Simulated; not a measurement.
# ClH₃NOSV: a spread of methods and bases, part 2 of 2

Gaussian basis; the settings change from run to run.

### Step 7. PBE-QIDH/def2-SVP

This run has charge +1, multiplicity 2, relativity set to none.

in.yaml reads:

```yaml
crystal:
  periodic: [false, false, false]
  atoms:
    - {symbol: N, position_ang: [-0.876208, 1.005856, 0.316994]}
    - {symbol: V, position_ang: [0.369872, -0.130211, -0.316341]}
    - {symbol: O, position_ang: [0.650948, -1.400422, 0.849904]}
    - {symbol: S, position_ang: [-0.327381, -0.826427, -2.047427]}
    - {symbol: Cl, position_ang: [2.223504, 0.942617, -0.636500]}
    - {symbol: H, position_ang: [-1.683527, 1.366698, -0.166259]}
    - {symbol: H, position_ang: [-0.822831, 1.324152, 1.276862]}
    - {symbol: H, position_ang: [0.557823, -2.339364, 0.666867]}
basis:
  gaussian: {orbitals: def2-SVP}
total_charge: 1
magnetization: {spin_polarized: true, initial_magnetization: 1}
hamiltonian: {xc: {name: PBE-QIDH}, pseudopotentials: {relativity: none}}
```

The run is started by

```console
> dft run in.yaml --threads 2 --pin off --events-out ev --progress --plain --max-ram 22528MiB --backend cpu
```

The program printed, shortened:

```text
Functional definition: PBE-QIDH
  name "PBE-QIDH"
  cite "Brémond, Sancho-García, Pérez-Jiménez & Adamo, J. Chem. Phys. 141, 031101 (2014) doi:10.1063/1.4890314"
  cite "Perdew, Burke & Ernzerhof, Phys. Rev. Lett. 77, 3865 (1996) doi:10.1103/PhysRevLett.77.3865"
[...]
1096 factors; integrals over basis functions are off by at most 1.2e-3 eV
[...]
mean field -52571.71623772 eV, -1931.9749373469 hartree, gradient 3.1e-6 eV, S^2 1.922956; 16 other end points of the search recorded, 0 dependent functions left out
17 core orbitals not correlated: weight in the atoms' cores, before any rotation towards them, 1.000 or more for the frozen orbitals, at most 0.000 for the correlated occupied ones
reference -52571.71626260 eV, -1931.9749382616 hartree; 20, 19 occupied and 73, 74 virtual orbitals, 1096 factors
second order -30.54430664 eV of doubles, -0.00000000 eV of singles
Total energy: -52581.89769815 eV, -1932.3490991167 hartree
```

Wall time 81 s (2 threads of AMD EPYC 7R13, shared host); peak memory 0.55 GiB.

⟨S²⟩ 1.923. The spin excess of 1.17 shows a contaminated determinant.

### Step 8. B2GP-PLYP/aug-cc-pVDZ

Changes to in.yaml since step 7:

```diff
@@ -12,5 +12,3 @@
 basis:
-  gaussian: {orbitals: def2-SVP}
-total_charge: 1
-magnetization: {spin_polarized: true, initial_magnetization: 1}
-hamiltonian: {xc: {name: PBE-QIDH}, pseudopotentials: {relativity: none}}
+  gaussian: {orbitals: aug-cc-pVDZ}
+hamiltonian: {xc: {name: B2GP-PLYP}}
```

Same command.

The program printed, shortened:

```text
Functional definition: B2GP-PLYP
  name "B2GP-PLYP"
  cite "Karton, Tarnopolsky, Lamère, Schatz & Martin, J. Phys. Chem. A 112, 12868 (2008) doi:10.1021/jp801805p"
  cite "Becke, Phys. Rev. A 38, 3098 (1988) doi:10.1103/PhysRevA.38.3098"
  cite "Lee, Yang & Parr, Phys. Rev. B 37, 785 (1988) doi:10.1103/PhysRevB.37.785"
[...]
1876 factors; integrals over basis functions are off by at most 8.1e-4 eV
[...]
mean field -52601.73081751 eV, -1933.0779528098 hartree, gradient 5.4e-6 eV, S^2 0.000000; 0 other end points of the search recorded, 0 dependent functions left out; unrestricted orbitals would lower it
17 core orbitals not correlated: weight in the atoms' cores, before any rotation towards them, 1.000 or more for the frozen orbitals, at most 0.000 for the correlated occupied ones
reference -52601.73098646 eV, -1933.0779590184 hartree; 20, 20 occupied and 149, 149 virtual orbitals, 1876 factors
second order -43.73447869 eV of doubles, -0.00000000 eV of singles
Total energy: -52617.47539879 eV, -1933.6565554996 hartree
```

Wall time 14 s (2 threads of AMD EPYC 7R13, shared host); peak memory 0.69 GiB.

### Step 9. B97M-V/cc-pVTZ

This run has unrestricted orbitals, atoms shaken by 0.15 Å.

in.yaml reads:

```yaml
crystal:
  periodic: [false, false, false]
  atoms:
    - {symbol: N, position_ang: [-1.062120, 0.753172, 0.427428]}
    - {symbol: V, position_ang: [0.346434, -0.063694, -0.289074]}
    - {symbol: O, position_ang: [0.859596, -1.364274, 0.774922]}
    - {symbol: S, position_ang: [-0.272400, -0.863353, -2.215560]}
    - {symbol: Cl, position_ang: [2.365502, 0.940398, -0.576725]}
    - {symbol: H, position_ang: [-2.101791, 1.466047, 0.123792]}
    - {symbol: H, position_ang: [-0.519019, 1.312889, 0.992954]}
    - {symbol: H, position_ang: [0.202446, -2.393611, 0.559108]}
basis:
  gaussian: {orbitals: cc-pVTZ}
magnetization: {spin_polarized: true, initial_magnetization: 0}
hamiltonian: {xc: {name: B97M-V}}
output: {forces: true}
```

Launched as before.

The program printed, shortened:

```text
Functional definition: B97M-V
  name "B97M-V"
  cite "Mardirossian & Head-Gordon, J. Chem. Phys. 142, 074111 (2015) doi:10.1063/1.4907719"
  cite "Becke, J. Chem. Phys. 107, 8554 (1997) doi:10.1063/1.475007"
  cite "Vydrov & Van Voorhis, J. Chem. Phys. 133, 244103 (2010) doi:10.1063/1.3521275"
  # Of w^i u^j: cxij and so on, Table III.
[...]
  gx(w, u) = cx00 + cx01*u + cx02*u^2 + (cx10 + cx11*u)*w
  gss(w, u) = css00 + css02*u^2 + css10*w + (css32*w^3 + css42*w^4)*u^2
  gos(w, u) = cos00 + cos01*u + cos03*u^3 + cos10*w + cos32*w^3*u^2
[...]
      + integral(e_c_pw_mod_opposite_spin*gos(b97_w_opposite, b97_u_opposite)) + vv10(b, c)
1561 factors; their error is unknown
[...]
mean field -52623.19542055 eV, -1933.8667624222 hartree, gradient 7.8e-6 eV, S^2 0.000000; 3 other end points of the search recorded, 0 dependent functions left out
[...]
reference -52623.19551644 eV, -1933.8667659463 hartree; 37, 37 occupied and 201, 201 virtual orbitals, 1561 factors
Total energy: -52623.19551644 eV, -1933.8667659463 hartree
Atom 0 at    -1.062120     0.753172     0.427428 Å, force    -5.825584     2.164915    -2.509386 eV/Å
Atom 1 at     0.346434    -0.063694    -0.289074 Å, force     1.151208    -1.949368    -4.187714 eV/Å
Atom 2 at     0.859596    -1.364274     0.774922 Å, force    -3.392658    -4.940816    -0.770621 eV/Å
Atom 3 at    -0.272400    -0.863353    -2.215560 Å, force     0.726441     1.076383     2.704024 eV/Å
Atom 4 at     2.365502     0.940398    -0.576725 Å, force    -1.336378    -0.107757     0.246039 eV/Å
Atom 5 at    -2.101791     1.466047     0.123792 Å, force     4.485592    -3.172385     1.073885 eV/Å
Atom 6 at    -0.519019     1.312889     0.992954 Å, force     1.072578     2.076076     2.445241 eV/Å
Atom 7 at     0.202446    -2.393611     0.559108 Å, force     3.118800     4.852951     0.998531 eV/Å
Dipole moment:    -0.654389     0.090968     0.442899 e Å
```

Wall time 88 s (2 threads of AMD EPYC 7R13, shared host); peak memory 1.2 GiB.

Largest force 6.702 eV/Å, dipole 3.82 D, ⟨S²⟩ 0.000.

### Step 10. revPBE/def2-mTZVPP

Set apart from the defaults: a point charge of 2.00 e beside it, D3(BJ) dispersion, high accuracy.

in.yaml reads:

```yaml
crystal:
  periodic: [false, false, false]
  atoms:
    - {symbol: N, position_ang: [-0.876208, 1.005856, 0.316994]}
    - {symbol: V, position_ang: [0.369872, -0.130211, -0.316341]}
    - {symbol: O, position_ang: [0.650948, -1.400422, 0.849904]}
    - {symbol: S, position_ang: [-0.327381, -0.826427, -2.047427]}
    - {symbol: Cl, position_ang: [2.223504, 0.942617, -0.636500]}
    - {symbol: H, position_ang: [-1.683527, 1.366698, -0.166259]}
    - {symbol: H, position_ang: [-0.822831, 1.324152, 1.276862]}
    - {symbol: H, position_ang: [0.557823, -2.339364, 0.666867]}
basis:
  gaussian: {orbitals: def2-mTZVPP, point_charges: [{charge: 2.00, position_ang: [7.129, -0.171, 0.451]}]}
hamiltonian: {xc: {name: revPBE}, dispersion: d3bj}
accuracy: high
output: {forces: true}
```

Same command.

The program printed, shortened:

```text
Functional definition: revPBE
  name "revPBE"
  cite "Zhang & Yang, Phys. Rev. Lett. 80, 890 (1998) doi:10.1103/PhysRevLett.80.890"
  cite "Perdew, Burke & Ernzerhof, Phys. Rev. Lett. 77, 3865 (1996) doi:10.1103/PhysRevLett.77.3865"
[...]
2891 factors; integrals over basis functions are off by at most 4.7e-9 eV
[...]
mean field -52631.33843062 eV, -1934.1660125229 hartree, gradient 5.5e-8 eV, S^2 0.000000; 0 other end points of the search recorded, 0 dependent functions left out
[...]
reference -52631.33843588 eV, -1934.1660127162 hartree; 37, 37 occupied and 113, 113 virtual orbitals, 2891 factors
Total energy: -52631.87923659 eV, -1934.1858867755 hartree
Atom 0 at    -0.876208     1.005856     0.316994 Å, force     0.001591     0.134984    -0.026371 eV/Å
Atom 1 at     0.369872    -0.130211    -0.316341 Å, force    -0.552917     0.122218     0.122236 eV/Å
Atom 2 at     0.650948    -1.400422     0.849904 Å, force     0.442545    -0.262414     0.925219 eV/Å
Atom 3 at    -0.327381    -0.826427    -2.047427 Å, force    -0.368504    -0.380955    -0.953214 eV/Å
Atom 4 at     2.223504     0.942617    -0.636500 Å, force     1.427237     0.609336    -0.124002 eV/Å
Atom 5 at    -1.683527     1.366698    -0.166259 Å, force    -0.440649     0.201626    -0.214860 eV/Å
Atom 6 at    -0.822831     1.324152     1.276862 Å, force    -0.068045     0.137696     0.455485 eV/Å
Atom 7 at     0.557823    -2.339364     0.666867 Å, force    -0.198230    -0.630591    -0.116197 eV/Å
Dipole moment:    -1.059878    -0.154871     0.286852 e Å
```

Run time: 10 s. Hardware: 2 threads of AMD EPYC 7R13, shared host; peak memory 0.57 GiB.

Largest force 1.557 eV/Å, dipole 5.33 D.

### Step 11. All runs side by side

```csv
level,charge,multiplicity,geometry,functions,energy (eV),time
wB97X-V/STO-3G,0,1,relaxed,49,-52229.547,3.7 s
PBE0-DH/def2-TZVPD,0,1,relaxed,244,-52618.528,2.1 min
wB97M-V/def2-TZVP,0,1,relaxed,199,-52633.488,97 s
wB97X-V/aug-pcseg-2,0,1,shaken,342,-52629.351,18 s
r2SCAN/pcseg-2,0,1,relaxed,226,-52635.885,13 s
PBE-QIDH/def2-SVP,1,2,relaxed,110,-52581.898,81 s
B2GP-PLYP/aug-cc-pVDZ,0,1,relaxed,186,-52617.475,14 s
B97M-V/cc-pVTZ,0,1,shaken,238,-52623.196,88 s
revPBE/def2-mTZVPP,0,1,"relaxed, point charge",150,-52631.879,10 s
```

### Step 12. What came out

This closing draws on all 2 parts.

```
                                         quantity                        value
                                             runs                            9
                                         quickest        wB97X-V/STO-3G, 3.7 s
                                          slowest  PBE0-DH/def2-TZVPD, 2.1 min
spread of total energies, same state and geometry                     406.3 eV
                  dipole, same state and geometry               3.06 to 4.02 D
```

Run time spans a factor of 34, from wB97X-V/STO-3G to PBE0-DH/def2-TZVPD. The jobs differ in tasks and options as well as level. Total energies at one charge and spin differ by 406 eV between levels, so only differences within one level mean anything. Some of these runs are scalar-relativistic and others not, which shifts the totals of all-electron atoms past neon by eV; core potentials, where a basis has them, take the core out of the total altogether. At the PBE0-D4/def2-TZVP geometry and in the same state, runs without warnings or point charges leave forces up to 6.09 eV/Å (wB97X-V/STO-3G), against 6.7 eV/Å where the atoms were moved. At that geometry and state the dipole changes by 31 % between the lowest and highest value.
